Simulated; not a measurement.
# H₆NOPSi: single points with varied inputs

Aim: run H₆NOPSi under a spread of inputs, and see what each costs and gives.

Program: an electronic-structure code, Gaussian basis. Level of theory: the settings change from run to run. These are calculated values, not measurements.

### 1 The molecule

The structure was relaxed beforehand with PBE0-D4 in a triple-zeta def2 set.

SMILES `OPN[SiH3]`, 10 atoms, charge 0, spin multiplicity 1.

Atoms are counted from 1 here; the program's logs count them from 0.

Bond lengths: O1–P2 1.655 Å, O1–H5 0.960 Å, P2–N3 1.690 Å, P2–H6 1.420 Å, N3–Si4 1.733 Å, N3–H7 1.012 Å, Si4–H8 1.487 Å, Si4–H9 1.482 Å, Si4–H10 1.489 Å. Angles: P2–O1–H5 110.1°, O1–P2–N3 105.6°, O1–P2–H6 93.3°, N3–P2–H6 96.8°, P2–N3–Si4 124.3°, P2–N3–H7 117.1°, Si4–N3–H7 117.7°, N3–Si4–H8 110.4°, N3–Si4–H9 106.7°, N3–Si4–H10 112.3°, H8–Si4–H9 110.6°, H8–Si4–H10 107.5°, H9–Si4–H10 109.5°.

### 2 PBEsol/def2-TZVPD

Set apart from the defaults: atoms shaken by 0.03 Å, D4 dispersion.

in.yaml reads:

```yaml
crystal:
  periodic: [false, false, false]
  atoms:
    - {symbol: O, position_ang: [-1.577691, 0.931138, -1.567891]}
    - {symbol: P, position_ang: [-1.370596, 0.535060, 0.007102]}
    - {symbol: N, position_ang: [-0.147679, -0.611603, 0.125822]}
    - {symbol: Si, position_ang: [1.441023, -0.263434, 0.762989]}
    - {symbol: H, position_ang: [-1.207765, 1.798154, -1.772297]}
    - {symbol: H, position_ang: [-2.442463, -0.320911, 0.017166]}
    - {symbol: H, position_ang: [-0.265539, -1.451020, -0.453839]}
    - {symbol: H, position_ang: [1.835770, -1.445564, 1.686966]}
    - {symbol: H, position_ang: [1.369759, 1.007030, 1.447017]}
    - {symbol: H, position_ang: [2.480907, -0.207761, -0.330260]}
basis:
  gaussian: {orbitals: def2-TZVPD}
hamiltonian: {xc: {name: PBEsol}, dispersion: d4}
output: {forces: true}
```

Started as:

```sh
$ dft run in.yaml --threads 2 --pin off --events-out ev --progress --plain --max-ram 4352MiB
```

Standard output:

```text
Functional definition: PBEsol
  name "PBEsol"
  cite "Perdew et al., Phys. Rev. Lett. 100, 136406 (2008) doi:10.1103/PhysRevLett.100.136406"
  cite "Perdew, Burke & Ernzerhof, Phys. Rev. Lett. 77, 3865 (1996) doi:10.1103/PhysRevLett.77.3865"
  parent pbesol
  exchange = pbesol_x
  correlation = pbesol_c
1219 factors; their error is unknown
mean field evaluation 1: about -20736.2452 eV, gradient 8.3e1 eV
mean field evaluation 2: about -20680.3900 eV, gradient 1.7e2 eV
mean field evaluation 4: about -20748.3210 eV, gradient 6.8e0 eV
mean field evaluation 8: about -20748.4510 eV, gradient 2.4e-1 eV
mean field evaluation 16: about -20748.4284 eV, gradient 1.9e-4 eV
mean field -20748.42836887 eV, -762.4906787662 hartree, gradient 2.2e-5 eV, S^2 0.000000; 0 other end points of the search recorded, 0 dependent functions left out
the calculation of the forces begins
reference -20748.42842552 eV, -762.4906808479 hartree; 25, 25 occupied and 192, 192 virtual orbitals, 1219 factors
Total energy: -20748.49916096 eV, -762.4932803275 hartree
Atom 0 at    -1.577691     0.931138    -1.567891 Å, force    -0.219069    -0.374772    -0.837253 eV/Å
Atom 1 at    -1.370596     0.535060     0.007102 Å, force     0.753803     1.410843     1.162791 eV/Å
Atom 2 at    -0.147679    -0.611603     0.125822 Å, force     0.152855    -0.247215    -0.373923 eV/Å
Atom 3 at     1.441023    -0.263434     0.762989 Å, force     0.260790    -1.645676    -0.250606 eV/Å
Atom 4 at    -1.207765     1.798154    -1.772297 Å, force     0.192833     0.381774    -0.010106 eV/Å
Atom 5 at    -2.442463    -0.320911     0.017166 Å, force    -0.985460    -0.955792    -0.079390 eV/Å
Atom 6 at    -0.265539    -1.451020    -0.453839 Å, force     0.131589    -0.065690     0.163990 eV/Å
Atom 7 at     1.835770    -1.445564     1.686966 Å, force    -0.129439     0.686517    -0.366154 eV/Å
Atom 8 at     1.369759     1.007030     1.447017 Å, force    -0.082900     0.769386     0.487731 eV/Å
Atom 9 at     2.480907    -0.207761    -0.330260 Å, force    -0.075003     0.040626     0.102920 eV/Å
Dipole moment:     0.130392    -0.025754    -0.139944 e Å
```

Run time: 4.5 s. Hardware: 2 threads of Arm Neoverse V1, shared host.

Largest force 1.978 eV/Å, dipole 0.93 D.

### 3 rPW86-PBE/aug-pcseg-2

Options: density fitting with cc-pVTZ-jkfit, a grid of angular degree 11, rVV10 dispersion, the search for lower states set to light.

in.yaml reads:

```yaml
crystal:
  periodic: [false, false, false]
  atoms:
    - {symbol: O, position_ang: [-1.539426, 0.931129, -1.581699]}
    - {symbol: P, position_ang: [-1.375489, 0.562803, 0.023483]}
    - {symbol: N, position_ang: [-0.147238, -0.595982, 0.099879]}
    - {symbol: Si, position_ang: [1.429925, -0.304954, 0.757150]}
    - {symbol: H, position_ang: [-1.175065, 1.801751, -1.760002]}
    - {symbol: H, position_ang: [-2.464291, -0.348215, 0.008685]}
    - {symbol: H, position_ang: [-0.293444, -1.457601, -0.410034]}
    - {symbol: H, position_ang: [1.813822, -1.400362, 1.686059]}
    - {symbol: H, position_ang: [1.357621, 0.988091, 1.478426]}
    - {symbol: H, position_ang: [2.476586, -0.227760, -0.299146]}
basis:
  gaussian: {orbitals: aug-pcseg-2, fitting: {mean_field: cc-pVTZ-jkfit}, final_grid: {core_spheres: 5, valence_spheres: 4, degree: 11}}
hamiltonian: {xc: {name: rPW86-PBE}, dispersion: rvv10}
scf: {lower_state_search: light}
```

Launched as before.

Standard output:

```text
Functional definition: rPW86-PBE+rVV10
  name "rPW86-PBE+rVV10"
  cite "Murray, Lee & Langreth, J. Chem. Theory Comput. 5, 2754 (2009) doi:10.1021/ct900365q"
  cite "Perdew, Burke & Ernzerhof, Phys. Rev. Lett. 77, 3865 (1996) doi:10.1103/PhysRevLett.77.3865"
  cite "Vydrov & Van Voorhis, J. Chem. Phys. 133, 244103 (2010) doi:10.1063/1.3521275"
  cite "Sabatini, Gorni & de Gironcoli, Phys. Rev. B 87, 041108(R) (2013) doi:10.1103/PhysRevB.87.041108"
  parent "pbe"
  exchange = rpw86_x
  correlation = pbe_c + rvv10(6.3, 0.0093)
580 factors; integrals over basis functions are off by at most 8.6e-1 eV
mean field evaluation 1: about -20808.4359 eV, gradient 9.4e1 eV
mean field evaluation 2: about -20724.4309 eV, gradient 2.0e2 eV
mean field evaluation 4: about -20823.7746 eV, gradient 1.2e1 eV
mean field evaluation 8: about -20824.0669 eV, gradient 7.7e-2 eV
mean field evaluation 16: about -20824.0649 eV, gradient 1.8e-3 eV
mean field -20824.06493022 eV, -765.2702711273 hartree, gradient 1.7e-5 eV, S^2 0.000000; 0 other end points of the search recorded, 0 dependent functions left out
reference -20824.06516437 eV, -765.2702797322 hartree; 25, 25 occupied and 305, 305 virtual orbitals, 580 factors
Total energy: -20824.06516437 eV, -765.2702797322 hartree
```

Wall time 9.5 s (2 threads of Arm Neoverse V1, shared host); peak memory 0.51 GiB.

### 4 r2SCANh/6-31G

Options: multiplicity 3, atoms shaken by 0.08 Å, D3(BJ) dispersion.

in.yaml reads:

```yaml
crystal:
  periodic: [false, false, false]
  atoms:
    - {symbol: O, position_ang: [-1.516808, 0.920890, -1.570817]}
    - {symbol: P, position_ang: [-1.197094, 0.641225, 0.064705]}
    - {symbol: N, position_ang: [-0.011605, -0.658778, 0.052209]}
    - {symbol: Si, position_ang: [1.435655, -0.270662, 0.729921]}
    - {symbol: H, position_ang: [-1.267823, 1.807541, -1.844671]}
    - {symbol: H, position_ang: [-2.491799, -0.491109, -0.026859]}
    - {symbol: H, position_ang: [-0.345226, -1.409764, -0.387391]}
    - {symbol: H, position_ang: [1.757538, -1.441336, 1.628271]}
    - {symbol: H, position_ang: [1.325722, 0.887029, 1.481710]}
    - {symbol: H, position_ang: [2.555445, -0.299886, -0.223688]}
basis:
  gaussian: {orbitals: 6-31G}
magnetization: {spin_polarized: true, initial_magnetization: 2}
hamiltonian: {xc: {name: r2SCANh}, dispersion: d3bj}
```

Launched as before.

Standard output:

```text
Warning: the engine holds no damping parameters fitted to this dispersion correction and functional, so the run takes those fitted to r2scanh beside the three-body term, which d3bj leaves out (hamiltonian.dispersion, under Limitations)
Functional definition: r2SCANh
  name "r2SCANh"
  cite "Bursch, Neugebauer, Ehlert & Grimme, J. Chem. Phys. 156, 134105 (2022) doi:10.1063/5.0086040"
  cite "Furness, Kaplan, Ning, Perdew & Sun, J. Phys. Chem. Lett. 11, 8208 (2020) doi:10.1021/acs.jpclett.0c02405"
  cite "Furness, Kaplan, Ning, Perdew & Sun, J. Phys. Chem. Lett. 11, 9248 (2020) doi:10.1021/acs.jpclett.0c03077"
  parent r2scan
  parameter a = 0.1
  parameter k0 = 0.174
  parameter k1 = 0.065
  parameter a1 = 4.9479
  exchange = (1 - a)*r2scan_x(k0 = k0, k1 = k1, a1 = a1) + a*exact_x
  correlation = r2scan_c
679 factors; integrals over basis functions are off by at most 2.7e-4 eV
mean field evaluation 1: about -20777.8632 eV, gradient 4.9e1 eV
mean field evaluation 2: about -20744.6283 eV, gradient 8.9e1 eV
mean field evaluation 4: about -20786.7478 eV, gradient 1.4e1 eV
mean field evaluation 8: about -20787.7340 eV, gradient 6.3e-1 eV
mean field evaluation 16: about -20787.7408 eV, gradient 3.5e-3 eV
mean field evaluation 32: about -20786.8053 eV, gradient 3.1e0 eV
mean field -20787.74078614 eV, -763.9353834539 hartree, gradient 3.4e-5 eV, S^2 2.007956; 3 other end points of the search recorded, 0 dependent functions left out
reference -20787.74079617 eV, -763.9353838224 hartree; 26, 24 occupied and 30, 32 virtual orbitals, 679 factors
Total energy: -20787.80566514 eV, -763.9377677131 hartree
```

Run time: 6.5 s. Hardware: 2 threads of Arm Neoverse V1, shared host.

⟨S²⟩ 2.008.

### 5 CAM-B3LYP/def2-TZVPP

Options: unrestricted orbitals, high accuracy.

in.yaml reads:

```yaml
crystal:
  periodic: [false, false, false]
  atoms:
    - {symbol: O, position_ang: [-1.539426, 0.931129, -1.581699]}
    - {symbol: P, position_ang: [-1.375489, 0.562803, 0.023483]}
    - {symbol: N, position_ang: [-0.147238, -0.595982, 0.099879]}
    - {symbol: Si, position_ang: [1.429925, -0.304954, 0.757150]}
    - {symbol: H, position_ang: [-1.175065, 1.801751, -1.760002]}
    - {symbol: H, position_ang: [-2.464291, -0.348215, 0.008685]}
    - {symbol: H, position_ang: [-0.293444, -1.457601, -0.410034]}
    - {symbol: H, position_ang: [1.813822, -1.400362, 1.686059]}
    - {symbol: H, position_ang: [1.357621, 0.988091, 1.478426]}
    - {symbol: H, position_ang: [2.476586, -0.227760, -0.299146]}
basis:
  gaussian: {orbitals: def2-TZVPP}
magnetization: {spin_polarized: true, initial_magnetization: 0}
hamiltonian: {xc: {name: CAM-B3LYP}}
accuracy: high
output: {forces: true}
```

The command is unchanged.

Standard output:

```text
Functional definition: CAM-B3LYP
  name "CAM-B3LYP"
  cite "Yanai, Tew & Handy, Chem. Phys. Lett. 393, 51 (2004) doi:10.1016/j.cplett.2004.06.011"
  cite "Iikura, Tsuneda, Yanai & Hirao, J. Chem. Phys. 115, 3540 (2001) doi:10.1063/1.1383587"
  cite "Becke, Phys. Rev. A 38, 3098 (1988) doi:10.1103/PhysRevA.38.3098"
  cite "Lee, Yang & Parr, Phys. Rev. B 37, 785 (1988) doi:10.1103/PhysRevB.37.785"
  cite "Vosko, Wilk & Nusair, Can. J. Phys. 58, 1200 (1980) doi:10.1139/p80-159"
  parameter alpha = 0.19
  parameter beta = 0.46
  parameter omega = 0.33/bohr
  parameter ac = 0.81
  # Exact exchange under (alpha + beta erf(omega r))/r, Becke's under what is left of 1/r.
  exchange = (1 - alpha - beta)*b88_x + beta*b88_x_sr(omega) + alpha*exact_x + beta*exact_x_lr(omega)
  correlation = (1 - ac)*vwn5_c + ac*lyp_c
4089 factors; integrals over basis functions are off by at most 5.3e-9 eV
562 factors; integrals over basis functions are off by at most 2.1e-9 eV
mean field evaluation 1: about -20796.1589 eV, gradient 4.8e1 eV
mean field evaluation 2: about -20790.6072 eV, gradient 6.0e1 eV
mean field evaluation 4: about -20803.6514 eV, gradient 1.5e0 eV
mean field evaluation 8: about -20803.7054 eV, gradient 8.1e-2 eV
mean field evaluation 16: about -20803.7054 eV, gradient 2.1e-5 eV
mean field -20803.70543588 eV, -764.5220735104 hartree, gradient 1.2e-8 eV, S^2 0.000000; 0 other end points of the search recorded, 0 dependent functions left out
the calculation of the forces begins
reference -20803.70545843 eV, -764.5220743393 hartree; 25, 25 occupied and 205, 205 virtual orbitals, 4089 factors
Total energy: -20803.70545843 eV, -764.5220743393 hartree
Atom 0 at    -1.539426     0.931129    -1.581699 Å, force     0.075212     0.101220     0.054076 eV/Å
Atom 1 at    -1.375489     0.562803     0.023483 Å, force    -0.181476    -0.182368    -0.032724 eV/Å
Atom 2 at    -0.147238    -0.595982     0.099879 Å, force     0.079773     0.032210    -0.009320 eV/Å
Atom 3 at     1.429925    -0.304954     0.757150 Å, force     0.096323    -0.016809     0.045250 eV/Å
Atom 4 at    -1.175065     1.801751    -1.760002 Å, force    -0.044995    -0.052271    -0.060060 eV/Å
Atom 5 at    -2.464291    -0.348215     0.008685 Å, force     0.096627     0.095052     0.017956 eV/Å
Atom 6 at    -0.293444    -1.457601    -0.410034 Å, force    -0.006440     0.053873     0.039116 eV/Å
Atom 7 at     1.813822    -1.400362     1.686059 Å, force    -0.033703     0.111109    -0.091647 eV/Å
Atom 8 at     1.357621     0.988091     1.478426 Å, force     0.021872    -0.134516    -0.069494 eV/Å
Atom 9 at     2.476586    -0.227760    -0.299146 Å, force    -0.103193    -0.007499     0.106848 eV/Å
Dipole moment:     0.118897    -0.040542    -0.068917 e Å
```

Run time: 46 s. Hardware: 2 threads of Arm Neoverse V1, shared host; peak memory 2 GiB.

Largest force 0.259 eV/Å, dipole 0.69 D, ⟨S²⟩ 0.000.

### 6 revPBE0/x2c-TZVPPall

Set apart from the defaults: D3(BJ) with three-body dispersion.

in.yaml, as its differences from that of step 5:

```diff
@@ -14,6 +14,4 @@
 basis:
-  gaussian: {orbitals: def2-TZVPP}
-magnetization: {spin_polarized: true, initial_magnetization: 0}
-hamiltonian: {xc: {name: CAM-B3LYP}}
-accuracy: high
+  gaussian: {orbitals: x2c-TZVPPall}
+hamiltonian: {xc: {name: revPBE0}, dispersion: d3bjatm}
 output: {forces: true}
```

The command is unchanged.

Standard output:

```text
Functional definition: revPBE0
  name "revPBE0"
  cite "Zhang & Yang, Phys. Rev. Lett. 80, 890 (1998) doi:10.1103/PhysRevLett.80.890"
  cite "Adamo & Barone, J. Chem. Phys. 110, 6158 (1999) doi:10.1063/1.478522"
  cite "Perdew, Burke & Ernzerhof, Phys. Rev. Lett. 77, 3865 (1996) doi:10.1103/PhysRevLett.77.3865"
  parameter a = 0.25
  parameter kappa = 1.245
  parameter beta = 0.06672455060314922
  exchange = (1 - a)*pbe_x(kappa = kappa, mu = beta*pi^2/3) + a*exact_x
  correlation = pbe_c(beta = beta)
1264 factors; their error is unknown
mean field evaluation 1: about -20832.8906 eV, gradient 6.8e1 eV
mean field evaluation 2: about -20820.2132 eV, gradient 1.0e2 eV
mean field evaluation 4: about -20840.7322 eV, gradient 1.8e0 eV
mean field evaluation 8: about -20840.7401 eV, gradient 5.3e-2 eV
mean field evaluation 16: about -20840.7852 eV, gradient 1.5e-5 eV
mean field -20840.78518486 eV, -765.8847291519 hartree, gradient 1.5e-5 eV, S^2 0.000000; 0 other end points of the search recorded, 0 dependent functions left out
the calculation of the forces begins
reference -20840.78522534 eV, -765.8847306395 hartree; 25, 25 occupied and 205, 205 virtual orbitals, 1264 factors
Total energy: -20841.25553763 eV, -765.9020142976 hartree
Relativity: scalar
Atom 0 at    -1.539426     0.931129    -1.581699 Å, force     0.019381     0.136274    -0.200836 eV/Å
Atom 1 at    -1.375489     0.562803     0.023483 Å, force    -0.067944     0.065611     0.161635 eV/Å
Atom 2 at    -0.147238    -0.595982     0.099879 Å, force     0.023897    -0.135143    -0.038534 eV/Å
Atom 3 at     1.429925    -0.304954     0.757150 Å, force     0.058351     0.010904     0.023546 eV/Å
Atom 4 at    -1.175065     1.801751    -1.760002 Å, force    -0.039007    -0.104460     0.034630 eV/Å
Atom 5 at    -2.464291    -0.348215     0.008685 Å, force    -0.001613    -0.009236    -0.002471 eV/Å
Atom 6 at    -0.293444    -1.457601    -0.410034 Å, force     0.007042     0.038559     0.024527 eV/Å
Atom 7 at     1.813822    -1.400362     1.686059 Å, force     0.000307     0.000610     0.000758 eV/Å
Atom 8 at     1.357621     0.988091     1.478426 Å, force     0.000125    -0.004081    -0.002888 eV/Å
Atom 9 at     2.476586    -0.227760    -0.299146 Å, force    -0.000538     0.000963    -0.000367 eV/Å
Dipole moment:     0.110068    -0.043062    -0.088423 e Å
```

Wall time 6.5 s (2 threads of Arm Neoverse V1, shared host); peak memory 0.6 GiB.

Largest force 0.243 eV/Å, dipole 0.71 D.

### 7 r2SCANh/6-31++G**

Options: charge +1, multiplicity 2, atoms shaken by 0.08 Å, D4 dispersion.

in.yaml reads:

```yaml
crystal:
  periodic: [false, false, false]
  atoms:
    - {symbol: O, position_ang: [-1.478090, 0.901828, -1.417880]}
    - {symbol: P, position_ang: [-1.460272, 0.648250, -0.045601]}
    - {symbol: N, position_ang: [-0.079891, -0.570664, -0.016914]}
    - {symbol: Si, position_ang: [1.557136, -0.402470, 0.667682]}
    - {symbol: H, position_ang: [-1.321078, 1.731469, -1.783383]}
    - {symbol: H, position_ang: [-2.517255, -0.216481, 0.036689]}
    - {symbol: H, position_ang: [-0.280195, -1.681339, -0.453115]}
    - {symbol: H, position_ang: [1.811866, -1.347838, 1.700613]}
    - {symbol: H, position_ang: [1.352972, 1.084261, 1.618011]}
    - {symbol: H, position_ang: [2.647405, -0.143270, -0.238276]}
basis:
  gaussian: {orbitals: "6-31++G**"}
total_charge: 1
magnetization: {spin_polarized: true, initial_magnetization: 1}
hamiltonian: {xc: {name: r2SCANh}, dispersion: d4}
output: {forces: true}
```

The command is unchanged.

Standard output:

```text
Functional definition: r2SCANh
  name "r2SCANh"
  cite "Bursch, Neugebauer, Ehlert & Grimme, J. Chem. Phys. 156, 134105 (2022) doi:10.1063/5.0086040"
  cite "Furness, Kaplan, Ning, Perdew & Sun, J. Phys. Chem. Lett. 11, 8208 (2020) doi:10.1021/acs.jpclett.0c02405"
  cite "Furness, Kaplan, Ning, Perdew & Sun, J. Phys. Chem. Lett. 11, 9248 (2020) doi:10.1021/acs.jpclett.0c03077"
  parent r2scan
  parameter a = 0.1
  parameter k0 = 0.174
  parameter k1 = 0.065
  parameter a1 = 4.9479
  exchange = (1 - a)*r2scan_x(k0 = k0, k1 = k1, a1 = a1) + a*exact_x
  correlation = r2scan_c
1064 factors; integrals over basis functions are off by at most 1.1e-3 eV
mean field evaluation 1: about -20765.6421 eV, gradient 7.2e1 eV
mean field evaluation 2: about -20695.5504 eV, gradient 1.2e2 eV
mean field evaluation 4: about -20781.5569 eV, gradient 2.8e1 eV
mean field evaluation 8: about -20785.6020 eV, gradient 1.2e0 eV
mean field evaluation 16: about -20785.6923 eV, gradient 3.8e-2 eV
mean field evaluation 32: about -20785.5898 eV, gradient 3.8e0 eV
mean field -20785.69232419 eV, -763.8601038657 hartree, gradient 3.2e-5 eV, S^2 0.763932; 6 other end points of the search recorded, 0 dependent functions left out
the calculation of the forces begins
reference -20785.69235626 eV, -763.8601050443 hartree; 25, 24 occupied and 95, 96 virtual orbitals, 1064 factors
Total energy: -20785.74100787 eV, -763.8618929581 hartree
Atom 0 at    -1.478090     0.901828    -1.417880 Å, force    -0.800096     2.037566   -11.803605 eV/Å
Atom 1 at    -1.460272     0.648250    -0.045601 Å, force     2.657195    -5.454387    12.257560 eV/Å
Atom 2 at    -0.079891    -0.570664    -0.016914 Å, force    -1.286215    -2.840923    -1.607017 eV/Å
Atom 3 at     1.557136    -0.402470     0.667682 Å, force    -0.791601     4.140244     2.474255 eV/Å
Atom 4 at    -1.321078     1.731469    -1.783383 Å, force     0.461255     2.440352    -1.717338 eV/Å
Atom 5 at    -2.517255    -0.216481     0.036689 Å, force    -1.059421    -0.640095     0.452425 eV/Å
Atom 6 at    -0.280195    -1.681339    -0.453115 Å, force     0.072580     4.009510     2.100921 eV/Å
Atom 7 at     1.811866    -1.347838     1.700613 Å, force     0.120515    -1.175192     0.424237 eV/Å
Atom 8 at     1.352972     1.084261     1.618011 Å, force     0.310737    -2.310563    -1.730863 eV/Å
Atom 9 at     2.647405    -0.143270    -0.238276 Å, force     0.315052    -0.206512    -0.850576 eV/Å
Dipole moment:    -0.407602     0.064566    -0.403437 e Å
```

Run time: 33 s. Hardware: 2 threads of Arm Neoverse V1, shared host.

Largest force 13.677 eV/Å, ⟨S²⟩ 0.764.

(Part 1 of 2 ends here.)
